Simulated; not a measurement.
# GaCo: what the functional changes, part 2 of 2

Aim: hold the geometry of GaCo and change the functional (PBEsol, r²SCAN, PBE), with LAPW and PAW, to see how pressure and electronic structure move. Some runs scale the volume too.

Several functionals; a Materials Project cell. The steps go on from the part before.

### 6 r²SCAN, LAPW

Contents of input.yaml:

```yaml
crystal:
  lattice:
    - [2.84722922, 0.0, 0.0]
    - [0.0, 2.84722922, 0.0]
    - [0.0, 0.0, 2.84722922]
  atoms:
    - { symbol: Ga, position: [0.5, 0.5, 0.5] }
    - { symbol: Co, position: [0.0, 0.0, 0.0], spin: 2.0 }
magnetization:
  spin_polarized: true
kpoints:
  mp_grid: { grid: [12, 12, 12] }
  band_path:
    path:
      - [0.0, 0.0, 0.0]
      - [0.0, 0.5, 0.0]
      - [0.5, 0.5, 0.0]
      - [0.0, 0.0, 0.0]
      - [0.5, 0.5, 0.5]
      - [0.0, 0.5, 0.0]
      - [0.5, 0.5, 0.5]
      - [0.5, 0.5, 0.0]
    npoints: 5
scf:
  occupations: { method: fermi_dirac, width: 0.08 }
hamiltonian:
  xc: r2scan
  pseudopotentials: { kind: all_electron, lapw: { basis_error: 0.001 } }
output:
  forces: true
  stress: true
  eigenvalues: true
```

Output (excerpt; [...] marks lines left out):

```text
LAPW: plane waves up to 9.104 Å⁻¹, error target 1.0e-3 eV per atom; small_component_spin mean_spin; Co in spheres of 1.232 Å, 17 of its electrons in bands, Dirac shells []; Ga in spheres of 1.234 Å, 21 of its electrons in bands, Dirac shells []
[...]
Pseudopotentials: kind: all_electron
Pseudopotential: Ga, LAPW, valence charge 21, Koelling and Harmon's equation, gaussian nucleus
Pseudopotential: Co, LAPW, valence charge 17, Koelling and Harmon's equation, gaussian nucleus
Functional definition: r2SCAN
[...]
Crystal: 2 atoms, lattice volume = 23.082 Å³
Basis set: ecut = 315.81463650546914 eV, 305 PW (Γ), exchange–correlation at level 3
Bands: 24, of which v1, the nominal top of the filled ones, is band 19 counted from 1 (18 counted from 0)
Symmetry: 48 space group operations
Space group: Pm-3m (ITA 221), of the structure as read, at distance tolerance 2.8e-5 Å
[...]
SCF converged after 14 iterations
Magnetization: 0.4009 μB (19.2005 up, 18.7995 down)
Absolute magnetization: 0.6223 μB (∫|ρ↑−ρ↓|)
Spin contamination: 0.0440 ħ² per cell (⟨S²⟩ above its minimum at these occupations)
Per-site moments (μB) at R_I (Å): [(-0.03748819813932869, 1.2340787541603584), (0.4978220943632099, 1.2316940440141153)]
Free energy (F): -90833.319635 eV
[...]
E sigma→0 (E₀):  -90833.309698 eV
Entropy (-TS):   -0.019874 eV (-9.937 meV/atom)
Fermi energy:    19.069931 eV
[...]
--- Forces (eV/Å), atoms counted from 1 ---
  atom   1  Ga    -0.00000000     0.00000000     0.00000000
  atom   2  Co    -0.00000000    -0.00000000     0.00000000
[...]
--- Stress (GPa, compression-positive) ---
        0.821770      -0.000000       0.000000
       -0.000000       0.821770       0.000000
        0.000000       0.000000       0.821770
  P = ⅓ Tr σ = 0.8218 GPa (8.218 kbar)
--- Band table (eV; the first three rows and the last of 168) ---
[... band rows left out ...]
[...]
```

Run time: 46 s. Hardware: 1 thread, shared host.

This run gives: pressure 0.82 GPa; no gap; spin moments Ga1 -0.04, Co2 0.50 μB.

### 7 r²SCAN, PAW

Edit input.yaml of step 6 so:

```diff
@@ -27,3 +27,3 @@
   xc: r2scan
-  pseudopotentials: { kind: all_electron, lapw: { basis_error: 0.001 } }
+  pseudopotentials: { kind: paw }
 output:
@@ -32 +32,2 @@
   eigenvalues: true
+  efg: { contact_densities: true }
```

Output (excerpt; [...] marks lines left out):

```text
[...]
[... 1 set-up line as earlier in the session ...]
Pseudopotential: Ga, paw, valence charge 13, recommended cutoff 500 eV (meta_gga)
Pseudopotential: Co, paw, valence charge 17, recommended cutoff 500 eV (meta_gga)
[... 1 set-up line as earlier in the session ...]
[...]
Crystal: 2 atoms, lattice volume = 23.082 Å³
Basis set: ecut = 500 eV, 587 PW (Γ), exchange–correlation on 96×96×96 points (64 copies of the dense FFT grid, shifted against one another)
Bands: 20, of which v1, the nominal top of the filled ones, is band 15 counted from 1 (14 counted from 0)
[... 2 set-up lines as earlier in the session ...]
Magnetic group: BNS 221.92 (UNI 1594), of the structure as read, at distance tolerance 2.8e-5 Å
k-points: 84 of 1728
[...]
Starting moments: Σ|m| = 2 μB on 1 of 2 sites
[...]
        0.742817       0.000000       0.000000
        0.000000       0.742817       0.000000
        0.000000       0.000000       0.742817
  P = ⅓ Tr σ = 0.7428 GPa (7.428 kbar)
--- PAW observables at the nuclei: V_zz in 10²¹ V/m², potentials from the cell's mean, atoms counted from 1 ---
  atom   1  Ga V_zz =    -0.000000   η = 0.0000   by run symmetry: forbidden
            electrostatic potential = -4141.242619 V   contact ρ = 187240.012522 e/Å³   contact ρ_s (e/Å³): all electrons -0.214620, valence -0.191430
  atom   2  Co V_zz =    +0.000000   η = 0.0000   by run symmetry: forbidden
            electrostatic potential = -3393.429948 V   contact ρ = 114572.548639 e/Å³   contact ρ_s (e/Å³): all electrons -0.610807, valence +0.705686
--- Band table (eV; the first three rows and the last of 168) ---
  k-point 0 ↑: bands = ["-81.1722", "-43.0247", "-43.0247", "-43.0247", "1.6692", "1.6692", "2.0684", "2.0684", "2.0684", "4.5439", "14.2529", "14.2529", "16.4062", "16.4062", "16.4062", "23.0578", "23.0578", "23.0578", "28.8096", "28.8096"]
[...]
```

It took 14 s on 1 thread, shared host.

In short: pressure 0.74 GPa; no gap; spin moments Ga1 -0.02, Co2 0.47 μB.

### 8 PBE, LAPW

Edit input.yaml of step 7 so:

```diff
@@ -26,4 +26,4 @@
 hamiltonian:
-  xc: r2scan
-  pseudopotentials: { kind: paw }
+  xc: pbe
+  pseudopotentials: { kind: all_electron, lapw: { basis_error: 0.001 } }
 output:
@@ -32,2 +32 @@
   eigenvalues: true
-  efg: { contact_densities: true }
```

Output (excerpt; [...] marks lines left out):

```text
LAPW: plane waves up to 9.104 Å⁻¹, error target 1.0e-3 eV per atom; small_component_spin mean_spin; Co in spheres of 1.232 Å, 17 of its electrons in bands, Dirac shells []; Ga in spheres of 1.234 Å, 21 of its electrons in bands, Dirac shells []
[...]
[... 3 set-up lines as earlier in the session ...]
Functional definition: PBE
[...]
Crystal: 2 atoms, lattice volume = 23.082 Å³
Basis set: ecut = 315.81463650546914 eV, 305 PW (Γ), exchange–correlation at level 2
Bands: 24, of which v1, the nominal top of the filled ones, is band 19 counted from 1 (18 counted from 0)
[... 2 set-up lines as earlier in the session ...]
Magnetic group: BNS 221.92 (UNI 1594), of the structure as read, at distance tolerance 2.8e-5 Å
k-points: 84 of 1728
[...]
WARN: the starting moments were not kept: the SCF closed with an absolute magnetisation of 5.0e-5 μB, where they sum to 2 μB in size (1 site). That is at most 0.1 of that sum. Measured as dr2_m measures the in/out step, that magnetisation stands 5.4e-10 eV from none, at or under the [...]
NSCF: frozen V_eff on 36 k-points
SCF converged after 15 iterations
Magnetization: 0.0000 μB (19.0000 up, 19.0000 down)
Absolute magnetization: 0.0001 μB (∫|ρ↑−ρ↓|)
Spin contamination: 0.0000 ħ² per cell (⟨S²⟩ above its minimum at these occupations)
Per-site moments (μB) at R_I (Å): [(-2.300720041148452e-6, 1.2340787541603584), (4.3877011353998796e-5, 1.2316940440141153)]
Free energy (F): -90817.931110 eV
[...]
E sigma→0 (E₀):  -90817.919094 eV
Entropy (-TS):   -0.024032 eV (-12.016 meV/atom)
Fermi energy:    19.453838 eV
[...]
--- Forces (eV/Å), atoms counted from 1 ---
  atom   1  Ga    -0.00000000     0.00000000     0.00000000
  atom   2  Co    -0.00000000     0.00000000     0.00000000
[...]
--- Stress (GPa, compression-positive) ---
        7.057226      -0.000000       0.000000
       -0.000000       7.057226      -0.000000
        0.000000      -0.000000       7.057226
  P = ⅓ Tr σ = 7.0572 GPa (70.572 kbar)
--- Band table (eV; the first three rows and the last of 168) ---
[... band rows left out ...]
[...]
```

Wall time 34 s (1 thread, shared host).

Result: pressure 7.06 GPa; no gap; the start moments died away.

### 9 PBE, PAW

Edit input.yaml of step 8 so:

```diff
@@ -27,3 +27,3 @@
   xc: pbe
-  pseudopotentials: { kind: all_electron, lapw: { basis_error: 0.001 } }
+  pseudopotentials: { kind: paw }
 output:
@@ -32 +32,2 @@
   eigenvalues: true
+  efg: { contact_densities: true }
```

Output (excerpt; [...] marks lines left out):

```text
[...]
[... 4 set-up lines as earlier in the session ...]
[...]
Crystal: 2 atoms, lattice volume = 23.082 Å³
Basis set: ecut = 420 eV, 461 PW (Γ), exchange–correlation on 40×40×40 points (8 copies of the dense FFT grid, shifted against one another)
Bands: 20, of which v1, the nominal top of the filled ones, is band 15 counted from 1 (14 counted from 0)
[... 2 set-up lines as earlier in the session ...]
Magnetic group: BNS 221.92 (UNI 1594), of the structure as read, at distance tolerance 2.8e-5 Å
k-points: 84 of 1728
[...]
Starting moments: Σ|m| = 2 μB on 1 of 2 sites
[...]
WARN: the starting moments were not kept: the SCF closed with an absolute magnetisation of 3.9e-6 μB, where they sum to 2 μB in size (1 site). That is at most 0.1 of that sum. Measured as dr2_m measures the in/out step, that magnetisation stands 3.1e-11 eV from none, at or under the [...]
  atom   1  Ga     0.00000000     0.00000000     0.00000000
  atom   2  Co    -0.00000000     0.00000000     0.00000000
[...]
--- Stress (GPa, compression-positive) ---
        7.001598       0.000000       0.000000
        0.000000       7.001598       0.000000
        0.000000       0.000000       7.001598
  P = ⅓ Tr σ = 7.0016 GPa (70.016 kbar)
--- PAW observables at the nuclei: V_zz in 10²¹ V/m², potentials from the cell's mean, atoms counted from 1 ---
  atom   1  Ga V_zz =    -0.000000   η = 0.0000   by run symmetry: forbidden
            electrostatic potential = -4140.781906 V   contact ρ = 187410.647403 e/Å³   contact ρ_s (e/Å³): all electrons -0.000003, valence -0.000003
  atom   2  Co V_zz =    -0.000000   η = 0.0000   by run symmetry: forbidden
            electrostatic potential = -3393.317329 V   contact ρ = 114683.808035 e/Å³   contact ρ_s (e/Å³): all electrons -0.000001, valence +0.000008
--- Band table (eV; the first three rows and the last of 168) ---
  k-point 0 ↑: bands = ["-77.1233", "-40.4323", "-40.4323", "-40.4323", "2.3614", "2.3614", "2.7424", "2.7424", "2.7424", "5.2057", "14.9129", "14.9129", "16.8273", "16.8273", "16.8273", "22.8754", "22.8754", "22.8754", "28.7770", "28.7770"]
[...]
```

It took 6.8 s on 1 thread, shared host.

This run gives: pressure 7.00 GPa; no gap; the start moments died away.

### 10 Functionals side by side

| run | pressure (GPa) | moment Co2 (μB) | SCF cycles, all passes |
| --- | --- | --- | --- |
| PBEsol, LAPW | -1.37 | 0.00 | 13 |
| PBEsol, PAW | -1.44 | 0.00 | 14 |
| PBEsol, LAPW, volume × 1.04 | -8.29 | 0.00 | 15 |
| PBEsol, PAW, volume × 1.04 | -8.35 | 0.00 | 14 |
| r²SCAN, LAPW | 0.82 | 0.50 | 14 |
| r²SCAN, PAW | 0.74 | 0.47 | 18 |
| PBE, LAPW | 7.06 | 0.00 | 15 |
| PBE, PAW | 7.00 | 0.00 | 15 |

### 11 Summary of results

What follows sums up all 2 parts.

| quantity | value |
| --- | --- |
| pressure, PBEsol (LAPW) | -1.37 GPa |
| pressure, r²SCAN (LAPW) | 0.82 GPa |
| pressure, PBE (LAPW) | 7.06 GPa |
| pressure, PBEsol, LAPW, volume × 1.04 | -8.29 GPa |

LAPW pressures run PBEsol (-1.4 GPa) < r²SCAN (0.8 GPa) < PBE (7.1 GPa); a lower pressure means a smaller equilibrium volume. A straight line through the two PBEsol volumes puts zero pressure near 11.45 Å³/atom. Over the pairs set side by side here (PBEsol, PBEsol, r²SCAN, PBE), PAW stays within 0.08 GPa of LAPW. Other magnetic orders may lie lower; this is the state that the run reached.
